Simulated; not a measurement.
**CdS: response to strain**

CdS is deformed so: zz strain of -1 %. What stress and forces result, by LAPW, PAW and all-electron datasets made for the crystal?

Program: an electronic-structure code. Level of theory: DFT LDA, scalar-relativistic. These are calculated values, not measurements.

## (1) The starting structure

It takes space group P6_3mc (No. 186, hexagonal). The conventional cell has a = 4.135 Å, b = 4.135 Å, c = 6.749 Å, α = 90.00°, β = 90.00°, γ = 120.00°. Cd (site symmetry 3m) is surrounded by 4 S at 2.51 to 2.60 Å. S (site symmetry 3m) has 4 Cd at 2.51 to 2.60 Å in its first shell of neighbours.

As a file:

```xyz
4
Lattice="4.1348 0.0000 0.0000 -2.0674 3.5808 0.0000 0.0000 0.0000 6.7490" Properties=species:S:1:pos:R:3 pbc="T T T"
Cd    0.0000    2.3872    0.0000
Cd    2.0674    1.1936    3.3745
S     0.0000    2.3872    2.5984
S     2.0674    1.1936    5.9729
```

Atoms are numbered in the order of the input: Cd1, Cd2, S3, S4.

## (2) The deformed structure

Space group P6_3mc before, P6_3mc after.

## (3) Full-potential LAPW

input.yaml

```yaml
crystal:
  lattice:
    - [4.1347992034, 0.0, 0.0]
    - [-2.0673996017, 3.5808411497, 0.0]
    - [0.0, 0.0, 6.68151]
  atoms:
    - { symbol: Cd, position: [0.3333333333, 0.6666666667, 0.0] }
    - { symbol: Cd, position: [0.6666666667, 0.3333333333, 0.5] }
    - { symbol: S, position: [0.3333333333, 0.6666666667, 0.385] }
    - { symbol: S, position: [0.6666666667, 0.3333333333, 0.885] }
kpoints:
  mp_grid: { grid: [8, 8, 4] }
  band_path:
    path:
      - [0.0, 0.0, 0.0]
      - [0.5, 0.0, 0.0]
      - [0.3333333333, 0.3333333333, 0.0]
      - [0.0, 0.0, 0.0]
      - [0.0, 0.0, 0.5]
      - [0.5, 0.0, 0.5]
      - [0.3333333333, 0.3333333333, 0.5]
      - [0.0, 0.0, 0.5]
      - [0.5, 0.0, 0.5]
    npoints: 5
scf:
  occupations: { method: fermi_dirac, width: 0.02 }
hamiltonian:
  xc: lda
  pseudopotentials: { kind: all_electron, lapw: { basis_error: 0.001 } }
output:
  forces: true
  stress: true
  eigenvalues: true
```

Command:

```bash
> dft run input.yaml --threads 1 --pin off --max-ram 4096MiB --backend cpu --events-out ev --progress --plain --runs-dir out
```

Log, cut to the lines that bear on the results:

```text
LAPW: plane waves up to 8.119 Å⁻¹, error target 1.0e-3 eV per atom; small_component_spin mean_spin; S in spheres of 1.089 Å, 14 of its electrons in bands, Dirac shells []; Cd in spheres of 1.418 Å, 20 of its electrons in bands, Dirac shells []
[...]
Pseudopotentials: kind: all_electron
Pseudopotential: Cd, LAPW, valence charge 20, Koelling and Harmon's equation, gaussian nucleus
Pseudopotential: S, LAPW, valence charge 14, Koelling and Harmon's equation, gaussian nucleus
Functional definition: SPW92
[...]
Crystal: 4 atoms, lattice volume = 98.927 Å³
Basis set: ecut = 251.13524875587177 eV, 917 PW (Γ), exchange–correlation at level 2
Bands: 41, of which v1, the nominal top of the filled ones, is band 34 counted from 1 (33 counted from 0)
Symmetry: 12 space group operations
Space group: P63mc (ITA 186), of the structure as read, at distance tolerance 4.6e-5 Å
k-points: 30 of 256 (time reversal used)
[...]
SCF iter   1: F=—  HF=-325861.941521 eV  |F-HF|=—  |Δ(HF+E_count)|=         —  Δρ=3.60e-2  dr2=2.53e0  ethr=3.72e-3  ⟨swp⟩=2.0  Hψ=8375  notcnv=0
[...]
the basis was enlarged: its passes take 3.4 MiB over the memory plan, 1 of 1 planned eigensolver slots
[...]
SCF iter   9: F=-325860.909771 eV  HF=-325860.909771 eV  |F-HF|=5.76e-9  |Δ(HF+E_count)|=   6.68e-8  Δρ=2.20e-6  dr2=8.82e-9  ethr=3.65e-10  ⟨swp⟩=3.0  Hψ=3461  notcnv=0
[...]
NSCF: frozen V_eff on 41 k-points
SCF converged after 9 iterations
Free energy (F): -325860.909771 eV
[...]
E sigma→0 (E₀):  -325860.909771 eV
Fermi energy:    7.995727 eV
[...]
--- Forces (eV/Å), atoms counted from 1 ---
  atom   1  Cd     0.00000000    -0.00000000     0.19229819
  atom   2  Cd     0.00000000     0.00000000     0.19229819
  atom   3  S     -0.00000000    -0.00000000    -0.19231129
  atom   4  S     -0.00000000     0.00000000    -0.19231129
[...]
--- Stress (GPa, compression-positive) ---
       -1.869951       0.000000      -0.000000
       -0.000000      -1.869951      -0.000000
       -0.000000      -0.000000      -2.868681
  P = ⅓ Tr σ = -2.2029 GPa (-22.029 kbar)
--- Band table (eV; the first three rows and the last of 30) ---
[...]
```

Wall time 28 s (1 thread of Intel Xeon 6975P-C (Granite Rapids), shared host); peak memory 0.46 GiB.

Result: pressure -2.20 GPa; gap 0.97 eV, direct at Γ; largest force 0.192 eV/Å.

## (4) Frozen-core PAW

input.yaml

```yaml
crystal:
  lattice:
    - [4.1347992034, 0.0, 0.0]
    - [-2.0673996017, 3.5808411497, 0.0]
    - [0.0, 0.0, 6.68151]
  atoms:
    - { symbol: Cd, position: [0.3333333333, 0.6666666667, 0.0] }
    - { symbol: Cd, position: [0.6666666667, 0.3333333333, 0.5] }
    - { symbol: S, position: [0.3333333333, 0.6666666667, 0.385] }
    - { symbol: S, position: [0.6666666667, 0.3333333333, 0.885] }
kpoints:
  mp_grid: { grid: [8, 8, 4] }
scf:
  occupations: { method: fermi_dirac, width: 0.02 }
hamiltonian:
  xc: lda
  pseudopotentials: { kind: paw }
output:
  forces: true
  stress: true
  eigenvalues: true
  efg: { contact_densities: true }
```

Command:

```bash
> dft run input.yaml --threads 1 --pin off --max-ram 4096MiB --backend cpu --events-out ev --progress --plain --runs-dir out
```

Log:

```text
Cd: output.efg is read without spin–orbit coupling, which moves field gradients at and beside such atoms by some per cent and up to a factor of two; PAW files take it under magnetization.noncollinear and magnetization.spin_orbit
Engine: dft
Pseudopotentials: kind: paw
Pseudopotential: Cd, paw, valence charge 20, recommended cutoff 420 eV (normal)
Pseudopotential: S, paw, valence charge 6, recommended cutoff 420 eV (normal)
[... 1 set-up line as earlier in the session ...]
  exchange = slater_x
  correlation = pw_c
Crystal: 4 atoms, lattice volume = 98.927 Å³
Basis set: ecut = 420 eV, 1943 PW (Γ)
Bands: 32, of which v1, the nominal top of the filled ones, is band 26 counted from 1 (25 counted from 0)
[... 2 set-up lines as earlier in the session ...]
k-points: 30 of 256 (time reversal used)
Non-local potential: Cd, projectors of the file, l = 0: 3, l = 1: 2, l = 2: 2, l = 3: 1
Non-local potential: S, projectors of the file, l = 0: 2, l = 1: 2, l = 2: 2
PAW form: soft (Blöchl's): semilocal exchange-correlation on the pseudo side does not see the compensation charge
PAW frozen core: Cd, regenerated for the run's functional, and the local potential with it (the file was generated under x = pbe(κ = 0.804, μ = 0.2195149727645171), c = pbe(β = 0.06672455060314922))
PAW frozen core: S, regenerated for the run's functional, and the local potential with it (the file was generated under x = pbe(κ = 0.804, μ = 0.2195149727645171), c = pbe(β = 0.06672455060314922))
PAW one-centre angular grid: Cd, 590 points (default); XC on 64 Gauss nodes
PAW one-centre angular grid: S, 110 points (default); XC on 64 Gauss nodes
Initial density: superposition of atomic densities (neutral atoms: chi_scale 0, normalization atom), corrected by the library's trained network
Initial wavefunctions: pseudopotential atomic-orbital guess
Functional: x = slater, c = lda
SCF iter   1: F=—  HF=-17977.279737 eV  |F-HF|=—  |Δ(HF+E_count)|=         —  Δρ=8.34e-3  dr2=6.71e-2  ethr=1.77e-3  ⟨swp⟩=6.3  Hψ=3966  notcnv=0
preconditioner: auto → Resta (q_TF=auto, 2.451 Å⁻¹)  ε∞=4.8  [insulator: Δε(μ)=0.880 eV  Ē_g=11.448 eV  σ=0.020 eV  W_gap=1.00  n_scr=22 (ndim 8)  ℏωp=22.4 eV  f_vac=0.122  D(μ)=0.00/eV (n_scr^D=0)  ε∞_Penn≈4.8]
SCF iter   2: F=—  HF=-17977.261794 eV  |F-HF|=—  |Δ(HF+E_count)|=   1.79e-2  Δρ=3.44e-3  dr2=1.25e-2  ethr=1.29e-4  ⟨swp⟩=3.0  Hψ=1867  notcnv=0  defer=52
SCF iter   3: F=—  HF=-17977.258125 eV  |F-HF|=—  |Δ(HF+E_count)|=   3.67e-3  Δρ=9.58e-4  dr2=8.08e-4  ethr=2.40e-5  ⟨swp⟩=2.0  Hψ=1212  notcnv=0  defer=22
automatic band count: iteration 3 solves 31 bands in place of 32: the levels show a gap, and the empty bands left out lie too high to hold charge; the band table lists the bands solved (type scf.n_extra_bands for more)
SCF iter   4: F=—  HF=-17977.257982 eV  |F-HF|=—  |Δ(HF+E_count)|=   1.43e-4  Δρ=2.69e-4  dr2=9.27e-5  ethr=1.55e-6  ⟨swp⟩=2.3  Hψ=1459  notcnv=0  defer=22
SCF iter   5: F=—  HF=-17977.258009 eV  |F-HF|=—  |Δ(HF+E_count)|=   2.67e-5  Δρ=7.53e-5  dr2=7.24e-6  ethr=1.78e-7  ⟨swp⟩=2.8  Hψ=1617  notcnv=0  defer=22
SCF iter   6: F=—  HF=-17977.258013 eV  |F-HF|=—  |Δ(HF+E_count)|=   4.06e-6  Δρ=1.28e-5  dr2=2.74e-7  ethr=1.39e-8  ⟨swp⟩=2.0  Hψ=1019  notcnv=0  defer=22
SCF iter   7: F=-17977.258013 eV  HF=-17977.258013 eV  |F-HF|=4.28e-9  |Δ(HF+E_count)|=   1.93e-7  Δρ=3.25e-6  dr2=1.17e-8  ethr=1.92e-10  ⟨swp⟩=7.1  Hψ=3462  notcnv=0
SCF 1 converged in 7 iterations: F = -17977.258013 eV  dr2 = 1.17e-8
SCF converged after 7 iterations
Free energy (F): -17977.258013 eV
Harris-Foulkes:  -17977.258013 eV  (|F-HF|=4.28e-9)
Internal energy: -17977.258013 eV  (E = F + TS)
E sigma→0 (E₀):  -17977.258013 eV
Fermi energy:    7.150783 eV
--- Per-component energies (eV) ---
  E_band       = -1025.639401
  E_kinetic    = 1223.811220
  E_local      = -8038.031223  (includes V_loc(G=0)·N_el)
  E_nonlocal   = 140.925521
  E_hartree    = 3679.536241
  E_xc         = -542.840649
  E_vxc        = -617.351804  (∫ρ·V_xc dr)
  E_paw        = -9032.683729  (= ΣΔE_a)
  E_vpaw       = -1094.062627  (= ΣTr[D̂ρ^β])
  E_aug_tail   = 0.000026  (compensation charges beyond the density's cutoff)
  E_ewald      = -5409.814952
  E_core_change = 1.839533  (= ΣΔE_core)
  E_smearing   = -0.000000  (= −TS)
  E_closure    = -0.000000  (closes the sum)
  Σ components = -17977.258013   (vs F -17977.258013, Δ=0.00e0)
--- Forces (eV/Å), atoms counted from 1 ---
  atom   1  Cd     0.00000000     0.00000000     0.19209465
  atom   2  Cd     0.00000000    -0.00000000     0.19209465
  atom   3  S     -0.00000000     0.00000000    -0.19209127
  atom   4  S     -0.00000000    -0.00000000    -0.19209127
  max |Σ_I F_I| component: 6.77e-6 eV/Å
--- Stress (GPa, compression-positive) ---
       -1.892810       0.000000      -0.000000
        0.000000      -1.892810       0.000000
       -0.000000       0.000000      -2.887577
  P = ⅓ Tr σ = -2.2244 GPa (-22.244 kbar)
--- PAW observables at the nuclei: V_zz in 10²¹ V/m², potentials from the cell's mean, atoms counted from 1 ---
  atom   1  Cd V_zz =    +2.414204   η = 0.0000   by run symmetry: allowed
            electrostatic potential = -7703.907502 V   contact ρ = 1031719.037542 e/Å³
  atom   2  Cd V_zz =    +2.414204   η = 0.0000   by run symmetry: allowed
            electrostatic potential = -7703.907502 V   contact ρ = 1031719.037542 e/Å³
  atom   3  S  V_zz =    -0.844966   η = 0.0000   by run symmetry: allowed
            electrostatic potential = -1633.675054 V   contact ρ = 19603.456389 e/Å³
  atom   4  S  V_zz =    -0.844966   η = 0.0000   by run symmetry: allowed
            electrostatic potential = -1633.675054 V   contact ρ = 19603.456389 e/Å³
--- Band table (eV; the first three rows and the last of 30) ---
  k-point 0: bands = ["-94.4575", "-94.4575", "-55.6079", "-55.6074", "-55.6074", "-55.6072", "-55.6072", "-55.6072", "-5.7238", "-5.2740", "-1.0970", "-1.0970", "-1.0360", "-1.0238", "-1.0238", "-0.6481", "-0.6481", "-0.5485", "-0.5485", "-0.1797", "2.2718", "5.9041", "5.9041", "6.6384", "6.6539", "6.6539", "7.6294", "9.1033", "12.9067", "12.9067", "13.3096"]
  k-point 1: bands = ["-94.4575", "-94.4575", "-55.6078", "-55.6073", "-55.6073", "-55.6073", "-55.6072", "-55.6072", "-5.6563", "-5.3371", "-1.0898", "-1.0898", "-1.0380", "-1.0380", "-0.9932", "-0.6304", "-0.6304", "-0.5600", "-0.5600", "-0.4567", "2.8948", "5.5994", "6.0080", "6.0080", "6.5377", "6.5377", "8.5601", "9.1994", "12.7541", "12.9728", "12.9728"]
  k-point 2: bands = ["-94.4575", "-94.4575", "-55.6075", "-55.6075", "-55.6073", "-55.6073", "-55.6073", "-55.6073", "-5.4945", "-5.4945", "-1.0673", "-1.0673", "-1.0673", "-1.0673", "-0.8175", "-0.8175", "-0.5922", "-0.5922", "-0.5922", "-0.5922", "4.1841", "4.1841", "6.2666", "6.2666", "6.2666", "6.2666", "9.2579", "9.2579", "12.6003", "12.6003", "13.2478"]
  k-point 29: bands = ["-94.4575", "-94.4575", "-55.6078", "-55.6078", "-55.6076", "-55.6076", "-55.6074", "-55.6074", "-5.1634", "-5.1634", "-0.8851", "-0.8851", "-0.8682", "-0.8682", "-0.6658", "-0.6658", "-0.6133", "-0.6133", "-0.0722", "-0.0722", "2.4753", "2.4753", "4.2279", "4.2279", "5.5619", "5.5619", "10.8102", "10.8102", "12.4796", "12.4796", "13.0528"]
```

Wall time 4.2 s (1 thread of Intel Xeon 6975P-C (Granite Rapids), shared host); peak memory 0.44 GiB.

This run gives: pressure -2.22 GPa; gap on the k mesh 0.98 eV; largest force 0.192 eV/Å; Vzz Cd1 2.41 (η = 0.00), S3 -0.84 (η = 0.00) (10²¹ V/m²).

## (5) All-electron PAW on datasets made for the crystal

input.yaml: that of step 4 with these lines changed.

```diff
@@ -16,3 +16,3 @@
   xc: lda
-  pseudopotentials: { kind: paw }
+  pseudopotentials: { kind: all_electron, datasets: crystal }
 output:
```

Command:

```bash
> dft run input.yaml --threads 1 --pin off --max-ram 4096MiB --backend cpu --events-out ev --progress --plain --runs-dir out
```

Log:

```text
hamiltonian.pseudopotentials.datasets: crystal makes datasets for this crystal and solves the spheres of its atoms anew in each pass: cutoff 260.0 eV, the density's 1040.0 eV; for an error of 0.50 meV an atom under PBE, 2.0 meV for the cell; an energy difference from a run of another recipe may be off by several times the error for the cell, under r2SCAN by more, where some 0.1 meV an atom stays at smaller errors; S in spheres of 1.127 Å, 6 of its electrons in bands; Cd in spheres of 1.376 Å, 12 of its electrons in bands, 8 on its site; only band paths and densities of states list, in semicore columns, the levels of the semicore shells that are solved separately: 4s of Cd, 4p of Cd
Cd: output.efg is read without spin–orbit coupling, which moves field gradients at and beside such atoms by some per cent and up to a factor of two; PAW files take it under magnetization.noncollinear and magnetization.spin_orbit
[... 2 set-up lines as earlier in the session ...]
Pseudopotential: Cd, paw, valence charge 20, recommended cutoff 260 eV (normal), Koelling and Harmon's equation, gaussian nucleus
Pseudopotential: S, paw, valence charge 6, recommended cutoff 260 eV (normal), Koelling and Harmon's equation, gaussian nucleus
[... 3 set-up lines as earlier in the session ...]
Crystal: 4 atoms, lattice volume = 98.927 Å³
Basis set: ecut = 260 eV, 965 PW (Γ)
Bands: 22, of which v1, the nominal top of the filled ones, is band 18 counted from 1 (17 counted from 0)
[... 2 set-up lines as earlier in the session ...]
k-points: 30 of 256 (time reversal used)
Non-local potential: Cd, projectors of the file, l = 0: 1, l = 1: 1, l = 2: 2
Non-local potential: S, projectors of the file, l = 0: 1, l = 1: 1, l = 2: 2
[... 1 set-up line as earlier in the session ...]
PAW one-centre angular grid: Cd, 590 points (default); XC on its mesh's 1869 points in the sphere
PAW one-centre angular grid: S, 110 points (default); XC on its mesh's 1923 points in the sphere
Initial density: superposition of atomic densities (neutral atoms: chi_scale 0, normalization atom)
[... 2 set-up lines as earlier in the session ...]
iter 1 solved again at ethr=8.30e-3 eV; its pass at ethr=1.00e-1 eV (dr2=2.99e0 eV) is discarded
SCF iter   1: F=—  HF=-325861.942281 eV  |F-HF|=—  |Δ(HF+E_count)|=         —  Δρ=3.78e-2  dr2=2.93e0  ethr=8.30e-3  ⟨swp⟩=3.0  Hψ=3351  notcnv=0
preconditioner: auto → Resta (q_TF=auto, 2.305 Å⁻¹)  ε∞=5.8  [insulator: Δε(μ)=1.482 eV  Ē_g=10.273 eV  σ=0.020 eV  W_gap=1.00  n_scr=22 (ndim 8)  ℏωp=22.4 eV  f_vac=0.021  D(μ)=0.00/eV (n_scr^D=0)  ε∞_Penn≈5.8]
SCF iter   2: F=—  HF=-325861.075461 eV  |F-HF|=—  |Δ(HF+E_count)|=   8.67e-1  Δρ=1.68e-2  dr2=4.45e-1  ethr=8.14e-3  ⟨swp⟩=3.0  Hψ=1520  notcnv=0  defer=1
iter 3 solved again at ethr=8.46e-5 eV; its pass at ethr=1.24e-3 eV (dr2=3.05e-2 eV) is discarded
SCF iter   3: F=—  HF=-325860.915308 eV  |F-HF|=—  |Δ(HF+E_count)|=   1.60e-1  Δρ=5.68e-3  dr2=3.11e-2  ethr=8.46e-5  ⟨swp⟩=2.8  Hψ=3171  notcnv=0  defer=3
SCF iter   4: F=—  HF=-325860.911003 eV  |F-HF|=—  |Δ(HF+E_count)|=   4.30e-3  Δρ=2.52e-3  dr2=5.06e-3  ethr=8.46e-5  ⟨swp⟩=3.2  Hψ=1675  notcnv=0  defer=5
SCF iter   5: F=—  HF=-325860.911017 eV  |F-HF|=—  |Δ(HF+E_count)|=   1.35e-5  Δρ=7.92e-4  dr2=6.17e-4  ethr=1.40e-5  ⟨swp⟩=3.2  Hψ=1692  notcnv=0  defer=3
SCF iter   6: F=—  HF=-325860.911093 eV  |F-HF|=—  |Δ(HF+E_count)|=   7.61e-5  Δρ=4.06e-4  dr2=1.89e-4  ethr=1.71e-6  ⟨swp⟩=2.0  Hψ=1421  notcnv=0
SCF iter   7: F=—  HF=-325860.911115 eV  |F-HF|=—  |Δ(HF+E_count)|=   2.23e-5  Δρ=7.79e-5  dr2=7.42e-6  ethr=5.24e-7  ⟨swp⟩=2.1  Hψ=1206  notcnv=0
SCF iter   8: F=—  HF=-325860.911122 eV  |F-HF|=—  |Δ(HF+E_count)|=   7.24e-6  Δρ=2.23e-5  dr2=6.52e-7  ethr=2.06e-8  ⟨swp⟩=3.0  Hψ=1510  notcnv=0
SCF iter   9: F=-325860.911122 eV  HF=-325860.911122 eV  |F-HF|=9.95e-9  |Δ(HF+E_count)|=   2.06e-7  Δρ=5.40e-6  dr2=3.63e-8  ethr=1.81e-9  ⟨swp⟩=3.0  Hψ=1590  notcnv=0
SCF 1 converged in 9 iterations: F = -325860.911124 eV  dr2 = 3.63e-8
  Residual-converged pass: ⟨swp⟩=4.0  Hψ=1666  notcnv=0  max |occ|·‖R‖ = 6.5e-6 eV (tolerance 6.7e-6 eV)  dr2=3.58e-8  dr2_onsite=2.03e-8  max |Δocc| = 3.8e-15
SCF converged after 9 iterations
Free energy (F): -325860.911124 eV
Harris-Foulkes:  -325860.911124 eV  (|F-HF|=9.95e-9)
Internal energy: -325860.911124 eV  (E = F + TS)
E sigma→0 (E₀):  -325860.911124 eV
Past the cutoff: the bands carry plane waves up to 1.75 times it, of which those up to 1.5 times it add -0.000206 eV an atom, each by itself; the spheres take 0.000374 eV an atom off the energy for waves past 1.75 times it
By the cutoff:   a pressure is off by up to 0.007 GPa (1.2 times the spheres' own share and the shells' term, over an atom's volume, and 0.004 GPa: a bound that held against runs at twice the plane waves)
Past the cutoffs: a stress includes 0.0006 GPa for waves and charges beyond them, in addition to the slope of what the spheres take
In the spheres:  the bands' charges fall short by 1.9e-6 e at most (sound up to 1e-3), those of shells solved beside the bands by 1.7e-7 e (sound up to 5e-4)
Fermi energy:    7.995663 eV
--- Per-component energies (eV) ---
  The terms above E_closure are by the made datasets' own strengths, without shells solved beside the bands.
--- Forces (eV/Å), atoms counted from 1 ---
  atom   1  Cd     0.00000000     0.00000000     0.19229322
  atom   2  Cd     0.00000000    -0.00000000     0.19229322
  atom   3  S     -0.00000000     0.00000000    -0.19228875
  atom   4  S     -0.00000000    -0.00000000    -0.19228875
  max |Σ_I F_I| component: 8.94e-6 eV/Å
--- Stress (GPa, compression-positive) ---
       -1.872341      -0.000000      -0.000000
       -0.000000      -1.872341       0.000000
       -0.000000       0.000000      -2.870845
  P = ⅓ Tr σ = -2.2052 GPa (-22.052 kbar)
  It holds what live shells' own plane waves past their cutoff add
--- PAW observables at the nuclei: V_zz in 10²¹ V/m², potentials from the cell's mean, atoms counted from 1 ---
  atom   1  Cd V_zz =    +2.451198   η = 0.0000   by run symmetry: allowed
            electrostatic potential = -7699.766867 V   contact ρ = 1031675.552936 e/Å³
  atom   2  Cd V_zz =    +2.451198   η = 0.0000   by run symmetry: allowed
            electrostatic potential = -7699.766867 V   contact ρ = 1031675.552936 e/Å³
  atom   3  S  V_zz =    -0.846647   η = 0.0000   by run symmetry: allowed
            electrostatic potential = -1630.421705 V   contact ρ = 19621.236179 e/Å³
  atom   4  S  V_zz =    -0.846647   η = 0.0000   by run symmetry: allowed
            electrostatic potential = -1630.421705 V   contact ρ = 19621.236179 e/Å³
--- Band table (eV; the first three rows and the last of 30) ---
  k-point 0: bands = ["-4.8796", "-4.4295", "-0.2494", "-0.2494", "-0.1884", "-0.1760", "-0.1760", "0.2004", "0.2004", "0.3002", "0.3002", "0.6693", "3.1157", "6.7492", "6.7492", "7.4836", "7.4996", "7.4996", "8.4736", "9.9475"]
  k-point 1: bands = ["-4.8120", "-4.4926", "-0.2421", "-0.2421", "-0.1902", "-0.1902", "-0.1455", "0.2181", "0.2181", "0.2887", "0.2887", "0.3916", "3.7394", "6.4446", "6.8531", "6.8531", "7.3833", "7.3833", "9.4043", "10.0436"]
  k-point 2: bands = ["-4.6502", "-4.6502", "-0.2196", "-0.2196", "-0.2196", "-0.2196", "0.0303", "0.0303", "0.2565", "0.2565", "0.2565", "0.2565", "5.0293", "5.0293", "7.1120", "7.1120", "7.1120", "7.1120", "10.1020", "10.1020"]
  k-point 29: bands = ["-4.3187", "-4.3187", "-0.0371", "-0.0371", "-0.0201", "-0.0201", "0.1826", "0.1826", "0.2353", "0.2353", "0.7769", "0.7769", "3.3193", "3.3193", "5.0726", "5.0726", "6.4064", "6.4064", "11.6548", "11.6548"]
```

Run time: 11 s. Hardware: 1 thread of Intel Xeon 6975P-C (Granite Rapids), shared host; peak memory 0.79 GiB.

Read from it: pressure -2.21 GPa; gap on the k mesh 0.97 eV; largest force 0.192 eV/Å; Vzz Cd1 2.45 (η = 0.00), S3 -0.85 (η = 0.00) (10²¹ V/m²).

## (6) Side by side

Stress (GPa, compression positive):

```csv
method,xx,yy,zz,yz,xz,xy
LAPW,-1.87,-1.87,-2.87,0.00,0.00,0.00
PAW,-1.89,-1.89,-2.89,0.00,0.00,0.00
crystal datasets,-1.87,-1.87,-2.87,0.00,0.00,0.00
```

Forces (eV/Å):

| atom | LAPW x | LAPW y | LAPW z | PAW x | PAW y | PAW z | crystal datasets x | crystal datasets y | crystal datasets z |
| --- | --- | --- | --- | --- | --- | --- | --- | --- | --- |
| Cd1 | 0.000 | 0.000 | 0.192 | 0.000 | 0.000 | 0.192 | 0.000 | 0.000 | 0.192 |
| Cd2 | 0.000 | 0.000 | 0.192 | 0.000 | 0.000 | 0.192 | 0.000 | 0.000 | 0.192 |
| S3 | 0.000 | 0.000 | -0.192 | 0.000 | 0.000 | -0.192 | 0.000 | 0.000 | -0.192 |
| S4 | 0.000 | 0.000 | -0.192 | 0.000 | 0.000 | -0.192 | 0.000 | 0.000 | -0.192 |

| method | pressure (GPa) | gap on the k mesh (eV) | largest force (eV/Å) | Vzz Cd1 (10²¹ V/m²) | Vzz S3 (10²¹ V/m²) | SCF cycles, by the record's count |
| --- | --- | --- | --- | --- | --- | --- |
| LAPW | -2.20 | 0.97 | 0.192 | – | – | 9 |
| PAW | -2.22 | 0.98 | 0.192 | 2.41 | -0.84 | 7 |
| crystal datasets | -2.21 | 0.97 | 0.192 | 2.45 | -0.85 | 9 |

## (7) Summary of results

| quantity | value |
| --- | --- |
| pressure | LAPW -2.20, PAW -2.22, crystal datasets -2.21 GPa |
| largest shear or deviatoric stress (LAPW) | 0.67 GPa |

**Reading.** The largest part of the stress beyond the pressure is 0.67 GPa in size, in the zz component; the atoms are carried along and not relaxed. No run of the undeformed cell stands beside it, so pressure and stress hold what the given cell had before the change, as far as its symmetry allows. PAW: stress within 0.03 GPa of LAPW, forces within 1 meV/Å. Crystal datasets: stress within 0.01 GPa of LAPW, forces within 1 meV/Å.
